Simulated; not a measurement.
# SiH₃Br (singlet): trial inputs and their diagnosis at distance Br1–H2 along a hydrogen transfer = 1.321 Å

2 inputs are run for SiH₃Br (singlet) as typed; the log has to tell whether the result can be used and what must change.

Method: the settings change from run to run; program: unnamed code, Gaussian basis.

6 further runs of the same task are left out: 6 that didn't finish.

**1. The geometry**

The geometry derives from fragments relaxed apart (PBE0/def2-TZVP) and kept rigid, so it is no stationary point. A hydrogen atom is moved between rigid fragments. No spin-orbit coupling is included. The filled d shell of Br may be among the frozen orbitals whatever the setting's name suggests; the logs give the count.

5 atoms, charge 0, spin multiplicity 1.

Atoms are counted from 1 here; the program's logs count them from 0.

Bond lengths: Br1–H2 1.321 Å, Si3–H4 1.526 Å, Si3–H5 1.526 Å. Angles: H4–Si3–H5 91.2°.

**2. Input 1**

Contents of in.yaml:

```yaml
crystal:
  periodic: [false, false, false]
  atoms:
    - {symbol: Br, position_ang: [-1.005220, 0.015876, 0.000000]}
    - {symbol: H, position_ang: [0.315780, 0.015876, 0.000000]}
    - {symbol: Si, position_ang: [2.616780, 0.015876, 0.000000]}
    - {symbol: H, position_ang: [3.228961, -0.858408, 1.090012]}
    - {symbol: H, position_ang: [3.228961, -0.858408, -1.090012]}
basis:
  gaussian: {orbitals: cc-pVDZ}
correlation: {method: sc_nevpt2, electrons: valence, active_space: {window: {electrons: 2, orbitals: 2}, places: [1, 2]}}
```

Run with:

```sh
dft run in.yaml --threads 1 --pin off --events-out ev --progress --plain --max-ram 2393MiB
```

Standard output:

```text
Error: invalid value for `correlation.active_space`: name one of window, places and ras
```

It took 0.03 s on 1 thread of AMD EPYC 7R43, shared host.

Diagnosis: The run was refused. The active space is defined twice. Fix: keep one definition.

**3. Input 2**

Contents of in.yaml:

```yaml
crystal:
  periodic: [false, false, false]
  atoms:
    - {symbol: Br, position_ang: [-1.005220, 0.015876, 0.000000]}
    - {symbol: H, position_ang: [0.315780, 0.015876, 0.000000]}
    - {symbol: Si, position_ang: [2.616780, 0.015876, 0.000000]}
    - {symbol: H, position_ang: [3.228961, -0.858408, 1.090012]}
    - {symbol: H, position_ang: [3.228961, -0.858408, -1.090012]}
basis:
  gaussian: {orbitals: 6-31G}
magnetization: {spin_polarized: true, initial_magnetization: 6}
correlation: {method: mp2, electrons: valence}
```

Same command.

Standard output:

```text
Functional definition: HF
  name "HF"
  cite "Fock, Z. Phys. 61, 126 (1930) doi:10.1007/BF01340294"
  parent pbe
  exchange = exact_x
  correlation = 0
495 factors; integrals over basis functions are off by at most 5.7e-4 eV
mean field evaluation 1: about -77871.0690 eV, gradient 1.9e1 eV
mean field evaluation 2: about -77871.0893 eV, gradient 1.9e1 eV
mean field evaluation 4: about -77878.8459 eV, gradient 7.5e0 eV
mean field evaluation 8: about -77879.5532 eV, gradient 1.6e-1 eV
mean field evaluation 16: about -77879.5555 eV, gradient 3.7e-1 eV
mean field evaluation 32: about -77872.9608 eV, gradient 1.7e1 eV
mean field evaluation 64: about -77879.5708 eV, gradient 1.0e0 eV
mean field evaluation 96: about -77879.5541 eV, gradient 3.2e-4 eV
mean field evaluation 128: about -77874.2038 eV, gradient 7.3e0 eV
mean field evaluation 160: about -77879.5539 eV, gradient 6.2e-2 eV
a density is far from that of the atoms, so the factors are made again for it
543 factors; integrals over basis functions are off by at most 1.4e-4 eV
mean field evaluation 192: about -77879.5561 eV, gradient 3.7e-1 eV
mean field evaluation 224: about -77875.9226 eV, gradient 5.7e0 eV
mean field evaluation 256: about -77878.6110 eV, gradient 5.1e0 eV
mean field evaluation 288: about -77876.6358 eV, gradient 5.3e0 eV
mean field evaluation 320: about -77879.5597 eV, gradient 2.1e-2 eV
mean field -77879.57524236 eV, -2862.0216014848 hartree, gradient 1.9e-6 eV, S^2 12.030646; 13 other end points of the search recorded, 0 dependent functions left out
14 core orbitals not correlated: weight in the atoms' cores, before any rotation towards them, 1.000 or more for the frozen orbitals, at most 0.000 for the correlated occupied ones
reference -77879.57524236 eV, -2862.0216014848 hartree; 15, 9 occupied and 19, 25 virtual orbitals, 543 factors
second order -5.18789390 eV of doubles, -0.00000000 eV of singles
Total energy: -77884.76313627 eV, -2862.2122530693 hartree
```

Run time: 9 s. Hardware: 1 thread of AMD EPYC 7R43, shared host.

Diagnosis: The run converged, which proves nothing about the input. Far too many unpaired electrons are asked for. Its energy belongs to the state of multiplicity 7, not to the singlet that was meant. Cure: set initial_magnetization to that of the wanted state.

**4. Summary**

```csv
input,level,ended,cause,time
1,"NEVPT2(2,2)/cc-pVDZ",refused,the active space is defined twice,0.03 s
2,MP2 on UHF/6-31G,converged,far too many unpaired electrons are asked for,9 s
```

1 refused, 1 converged. The input that converges on a wrong geometry or spin is the dangerous one: no error points at it, so geometry and ⟨S²⟩ have to be checked.
